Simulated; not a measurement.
# Si3N2H8: one molecule under many settings, part 2 of 2

Gaussian basis; the settings change from run to run.

## Step 8: r2SCAN/aug-cc-pVTZ

This run has rVV10 dispersion.

Input file in.yaml:

```yaml
crystal:
  periodic: [false, false, false]
  atoms:
    - {symbol: N, position_ang: [-1.322586, 1.647059, -1.303816]}
    - {symbol: Si, position_ang: [-0.748149, 1.644910, 0.310217]}
    - {symbol: N, position_ang: [0.100347, 0.111391, 0.392409]}
    - {symbol: Si, position_ang: [0.952175, -0.252608, 1.870336]}
    - {symbol: Si, position_ang: [0.108899, -1.111780, -0.845473]}
    - {symbol: H, position_ang: [-1.881737, 2.426367, -1.614209]}
    - {symbol: H, position_ang: [-1.141856, 0.999818, -2.057516]}
    - {symbol: H, position_ang: [0.466691, -1.532789, 2.452017]}
    - {symbol: H, position_ang: [0.710285, 0.856194, 2.827410]}
    - {symbol: H, position_ang: [2.412127, -0.387792, 1.622589]}
    - {symbol: H, position_ang: [0.510145, -0.539521, -2.159941]}
    - {symbol: H, position_ang: [-1.232904, -1.729626, -1.009338]}
    - {symbol: H, position_ang: [1.087064, -2.166424, -0.469984]}
basis:
  gaussian: {orbitals: aug-cc-pVTZ}
hamiltonian: {xc: {name: r2SCAN}, dispersion: rvv10}
output: {forces: true}
```

Command:

```console
dft run in.yaml --threads 4 --pin off --events-out ev --progress --plain --max-ram 10444MiB
```

The log of the run:

```text
Functional definition: r2SCAN+rVV10
  name "r2SCAN+rVV10"
  cite "Furness, Kaplan, Ning, Perdew & Sun, J. Phys. Chem. Lett. 11, 8208 (2020) doi:10.1021/acs.jpclett.0c02405"
  cite "Furness, Kaplan, Ning, Perdew & Sun, J. Phys. Chem. Lett. 11, 9248 (2020) doi:10.1021/acs.jpclett.0c03077"
  cite "Vydrov & Van Voorhis, J. Chem. Phys. 133, 244103 (2010) doi:10.1063/1.3521275"
  cite "Sabatini, Gorni & de Gironcoli, Phys. Rev. B 87, 041108(R) (2013) doi:10.1103/PhysRevB.87.041108"
  cite "Ning et al., Phys. Rev. B 106, 075422 (2022) doi:10.1103/PhysRevB.106.075422"
  parent "r2scan"
  parameter k0 = 0.174
  parameter k1 = 0.065
  parameter a1 = 4.9479
  exchange = r2scan_x(k0 = k0, k1 = k1, a1 = a1)
  correlation = r2scan_c + rvv10(11.95, 0.0093)
1924 factors; their error is unknown
mean field evaluation 1: about -26722.7510 eV, gradient 9.7e1 eV
mean field evaluation 2: about -26651.5774 eV, gradient 1.8e2 eV
mean field evaluation 4: about -26740.1336 eV, gradient 1.6e1 eV
mean field evaluation 8: about -26740.6954 eV, gradient 2.7e-1 eV
mean field evaluation 16: about -26740.6532 eV, gradient 2.4e-4 eV
mean field -26740.65320387 eV, -982.7008797763 hartree, gradient 1.2e-5 eV, S^2 0.000000; 0 other end points of the search recorded, 0 dependent functions left out
the calculation of the forces begins
reference -26740.65323348 eV, -982.7008808648 hartree; 32, 32 occupied and 394, 394 virtual orbitals, 1924 factors
Total energy: -26740.65323348 eV, -982.7008808648 hartree
Atom 0 at    -1.322586     1.647059    -1.303816 Å, force    -0.076604     0.024833    -0.149211 eV/Å
Atom 1 at    -0.748149     1.644910     0.310217 Å, force    -0.015868     0.167910     0.203296 eV/Å
Atom 2 at     0.100347     0.111391     0.392409 Å, force    -0.012403     0.046724     0.008567 eV/Å
Atom 3 at     0.952175    -0.252608     1.870336 Å, force     0.087930    -0.026474     0.179635 eV/Å
Atom 4 at     0.108899    -1.111780    -0.845473 Å, force     0.025774    -0.143608    -0.130815 eV/Å
Atom 5 at    -1.881737     2.426367    -1.614209 Å, force    -0.020144     0.018305    -0.038024 eV/Å
Atom 6 at    -1.141856     0.999818    -2.057516 Å, force    -0.007600    -0.031210    -0.061981 eV/Å
Atom 7 at     0.466691    -1.532789     2.452017 Å, force    -0.006266    -0.028061     0.010818 eV/Å
Atom 8 at     0.710285     0.856194     2.827410 Å, force     0.008429     0.003045     0.022456 eV/Å
Atom 9 at     2.412127    -0.387792     1.622589 Å, force     0.029303    -0.006825    -0.004537 eV/Å
Atom 10 at     0.510145    -0.539521    -2.159941 Å, force     0.007889     0.006777    -0.027479 eV/Å
Atom 11 at    -1.232904    -1.729626    -1.009338 Å, force    -0.031550    -0.009582    -0.008219 eV/Å
Atom 12 at     1.087064    -2.166424    -0.469984 Å, force     0.011111    -0.021835    -0.004505 eV/Å
Dipole moment:    -0.082389    -0.060502    -0.363650 e Å
```

Wall time 19 s (4 threads of Arm Neoverse V1, shared host); peak memory 1.1 GiB.

Largest force 0.264 eV/Å, dipole 1.81 D.

## Step 9: rPW86-PBE/aug-cc-pVTZ

This run has charge +1, multiplicity 2, coordinates scaled by 1.12, D3(BJ) dispersion.

Input file in.yaml:

```yaml
crystal:
  periodic: [false, false, false]
  atoms:
    - {symbol: N, position_ang: [-1.481297, 1.844706, -1.460273]}
    - {symbol: Si, position_ang: [-0.837926, 1.842299, 0.347443]}
    - {symbol: N, position_ang: [0.112388, 0.124758, 0.439498]}
    - {symbol: Si, position_ang: [1.066436, -0.282921, 2.094776]}
    - {symbol: Si, position_ang: [0.121966, -1.245194, -0.946930]}
    - {symbol: H, position_ang: [-2.107545, 2.717531, -1.807914]}
    - {symbol: H, position_ang: [-1.278878, 1.119796, -2.304418]}
    - {symbol: H, position_ang: [0.522694, -1.716723, 2.746259]}
    - {symbol: H, position_ang: [0.795520, 0.958938, 3.166699]}
    - {symbol: H, position_ang: [2.701582, -0.434327, 1.817299]}
    - {symbol: H, position_ang: [0.571362, -0.604264, -2.419134]}
    - {symbol: H, position_ang: [-1.380853, -1.937181, -1.130459]}
    - {symbol: H, position_ang: [1.217511, -2.426395, -0.526382]}
basis:
  gaussian: {orbitals: aug-cc-pVTZ}
total_charge: 1
magnetization: {spin_polarized: true, initial_magnetization: 1}
hamiltonian: {xc: {name: rPW86-PBE}, dispersion: d3bj}
```

Launched as before.

The log of the run:

```text
Functional definition: rPW86-PBE
  name "rPW86-PBE"
  cite "Murray, Lee & Langreth, J. Chem. Theory Comput. 5, 2754 (2009) doi:10.1021/ct900365q"
  cite "Perdew, Burke & Ernzerhof, Phys. Rev. Lett. 77, 3865 (1996) doi:10.1103/PhysRevLett.77.3865"
  parent pbe
  exchange = rpw86_x
  correlation = pbe_c
1924 factors; their error is unknown
mean field evaluation 1: about -26726.5212 eV, gradient 9.8e1 eV
mean field evaluation 2: about -26496.1496 eV, gradient 1.7e2 eV
mean field evaluation 4: about -26752.1334 eV, gradient 4.9e1 eV
mean field evaluation 8: about -26766.7184 eV, gradient 4.4e0 eV
mean field evaluation 16: about -26766.8265 eV, gradient 3.9e-2 eV
mean field evaluation 32: about -26762.9737 eV, gradient 1.6e1 eV
mean field -26766.82653133 eV, -983.6627318196 hartree, gradient 1.4e-5 eV, S^2 0.764450; 6 other end points of the search recorded, 0 dependent functions left out
reference -26766.82671397 eV, -983.6627385317 hartree; 32, 31 occupied and 394, 395 virtual orbitals, 1924 factors
Total energy: -26767.19588274 eV, -983.6763052335 hartree
```

It took 52 s on 4 threads of Arm Neoverse V1, shared host; peak memory 1.7 GiB.

⟨S²⟩ 0.764.

## Step 10: BLYP/def2-SVPD

This run has a grid of angular degree 23, D4 dispersion.

Input file in.yaml:

```yaml
crystal:
  periodic: [false, false, false]
  atoms:
    - {symbol: N, position_ang: [-1.322586, 1.647059, -1.303816]}
    - {symbol: Si, position_ang: [-0.748149, 1.644910, 0.310217]}
    - {symbol: N, position_ang: [0.100347, 0.111391, 0.392409]}
    - {symbol: Si, position_ang: [0.952175, -0.252608, 1.870336]}
    - {symbol: Si, position_ang: [0.108899, -1.111780, -0.845473]}
    - {symbol: H, position_ang: [-1.881737, 2.426367, -1.614209]}
    - {symbol: H, position_ang: [-1.141856, 0.999818, -2.057516]}
    - {symbol: H, position_ang: [0.466691, -1.532789, 2.452017]}
    - {symbol: H, position_ang: [0.710285, 0.856194, 2.827410]}
    - {symbol: H, position_ang: [2.412127, -0.387792, 1.622589]}
    - {symbol: H, position_ang: [0.510145, -0.539521, -2.159941]}
    - {symbol: H, position_ang: [-1.232904, -1.729626, -1.009338]}
    - {symbol: H, position_ang: [1.087064, -2.166424, -0.469984]}
basis:
  gaussian: {orbitals: def2-SVPD, final_grid: {core_spheres: 8, valence_spheres: 7, degree: 23}}
hamiltonian: {xc: {name: BLYP}, dispersion: d4}
output: {forces: true}
```

Launched as before.

The log of the run:

```text
Functional definition: BLYP
  name "BLYP"
  cite "Becke, Phys. Rev. A 38, 3098 (1988) doi:10.1103/PhysRevA.38.3098"
  cite "Lee, Yang & Parr, Phys. Rev. B 37, 785 (1988) doi:10.1103/PhysRevB.37.785"
  parameter beta = 0.0042
  parameter a = 0.04918
  parameter b = 0.132
  parameter c = 0.2533
  parameter d = 0.349
  exchange = b88_x(beta = beta)
  correlation = lyp_c(a = a, b = b, c = c, d = d)
1546 factors; their error is unknown
mean field evaluation 1: about -26716.4608 eV, gradient 9.2e1 eV
mean field evaluation 2: about -26635.8664 eV, gradient 1.8e2 eV
mean field evaluation 4: about -26733.3310 eV, gradient 1.2e1 eV
mean field evaluation 8: about -26733.7060 eV, gradient 2.5e-1 eV
mean field evaluation 16: about -26733.6631 eV, gradient 1.6e-3 eV
mean field -26733.66307055 eV, -982.4439971152 hartree, gradient 3.2e-5 eV, S^2 0.000000; 0 other end points of the search recorded, 0 dependent functions left out
the calculation of the forces begins
reference -26733.66349512 eV, -982.4440127177 hartree; 32, 32 occupied and 144, 144 virtual orbitals, 1546 factors
Total energy: -26734.52596302 eV, -982.4757078284 hartree
Atom 0 at    -1.322586     1.647059    -1.303816 Å, force    -0.164304    -0.010571    -0.355694 eV/Å
Atom 1 at    -0.748149     1.644910     0.310217 Å, force    -0.138585     0.878264     0.936444 eV/Å
Atom 2 at     0.100347     0.111391     0.392409 Å, force     0.003768     0.033496    -0.021615 eV/Å
Atom 3 at     0.952175    -0.252608     1.870336 Å, force     0.382309    -0.129855     0.717082 eV/Å
Atom 4 at     0.108899    -1.111780    -0.845473 Å, force     0.046535    -0.588397    -0.580170 eV/Å
Atom 5 at    -1.881737     2.426367    -1.614209 Å, force    -0.305367     0.411610    -0.213441 eV/Å
Atom 6 at    -1.141856     0.999818    -2.057516 Å, force     0.068587    -0.362160    -0.487631 eV/Å
Atom 7 at     0.466691    -1.532789     2.452017 Å, force    -0.064690    -0.193042     0.084561 eV/Å
Atom 8 at     0.710285     0.856194     2.827410 Å, force    -0.020341     0.140565     0.142477 eV/Å
Atom 9 at     2.412127    -0.387792     1.622589 Å, force     0.215464    -0.029474    -0.039383 eV/Å
Atom 10 at     0.510145    -0.539521    -2.159941 Å, force     0.050933     0.078238    -0.190309 eV/Å
Atom 11 at    -1.232904    -1.729626    -1.009338 Å, force    -0.201506    -0.079019    -0.027863 eV/Å
Atom 12 at     1.087064    -2.166424    -0.469984 Å, force     0.127196    -0.149656     0.035542 eV/Å
Dipole moment:    -0.082743    -0.046636    -0.342371 e Å
```

It took 1.7 s on 4 threads of Arm Neoverse V1, shared host.

Largest force 1.291 eV/Å, dipole 1.71 D.

## Step 11: The runs in one table

```csv
level,charge,multiplicity,geometry,functions,energy (eV),time
CCSD(T)/def2-mTZVP,0,1,relaxed,128,-26697.820,17 s
wB97X/6-31G,0,1,relaxed,73,-26737.973,0.85 s
BLYP/STO-3G,0,1,shaken,45,-26420.891,0.6 s
revPBE0/def2-mTZVPP,-1,2,relaxed,169,-26786.538,11 s
SPW92/6-31++G**,0,3,relaxed,155,-26665.628,4.4 s
r2SCAN0/def2-mTZVPP,1,2,shaken,169,-26733.351,16 s
r2SCAN/aug-cc-pVTZ,0,1,relaxed,426,-26740.653,19 s
rPW86-PBE/aug-cc-pVTZ,1,2,scaled,426,-26767.196,52 s
BLYP/def2-SVPD,0,1,relaxed,176,-26734.526,1.7 s
```

## Step 12: Results

The summary covers parts 1 to 2.

```
                                         quantity                        value
                                             runs                            9
                                         quickest           BLYP/STO-3G, 0.6 s
                                          slowest  rPW86-PBE/aug-cc-pVTZ, 52 s
spread of total energies, same state and geometry                      42.8 eV
                  dipole, same state and geometry               1.71 to 1.93 D
```

In words: rPW86-PBE/aug-cc-pVTZ took 87 times as long as BLYP/STO-3G. The jobs differ in tasks and options as well as level. Total energies at one charge and spin differ by 43 eV between levels, so only differences within one level mean anything. At the PBE0-D4/def2-TZVP geometry and in the same state, runs without warnings or point charges leave forces up to 1.59 eV/Å (wB97X/6-31G). At that geometry and state the dipole changes by 13 % between the lowest and highest value.
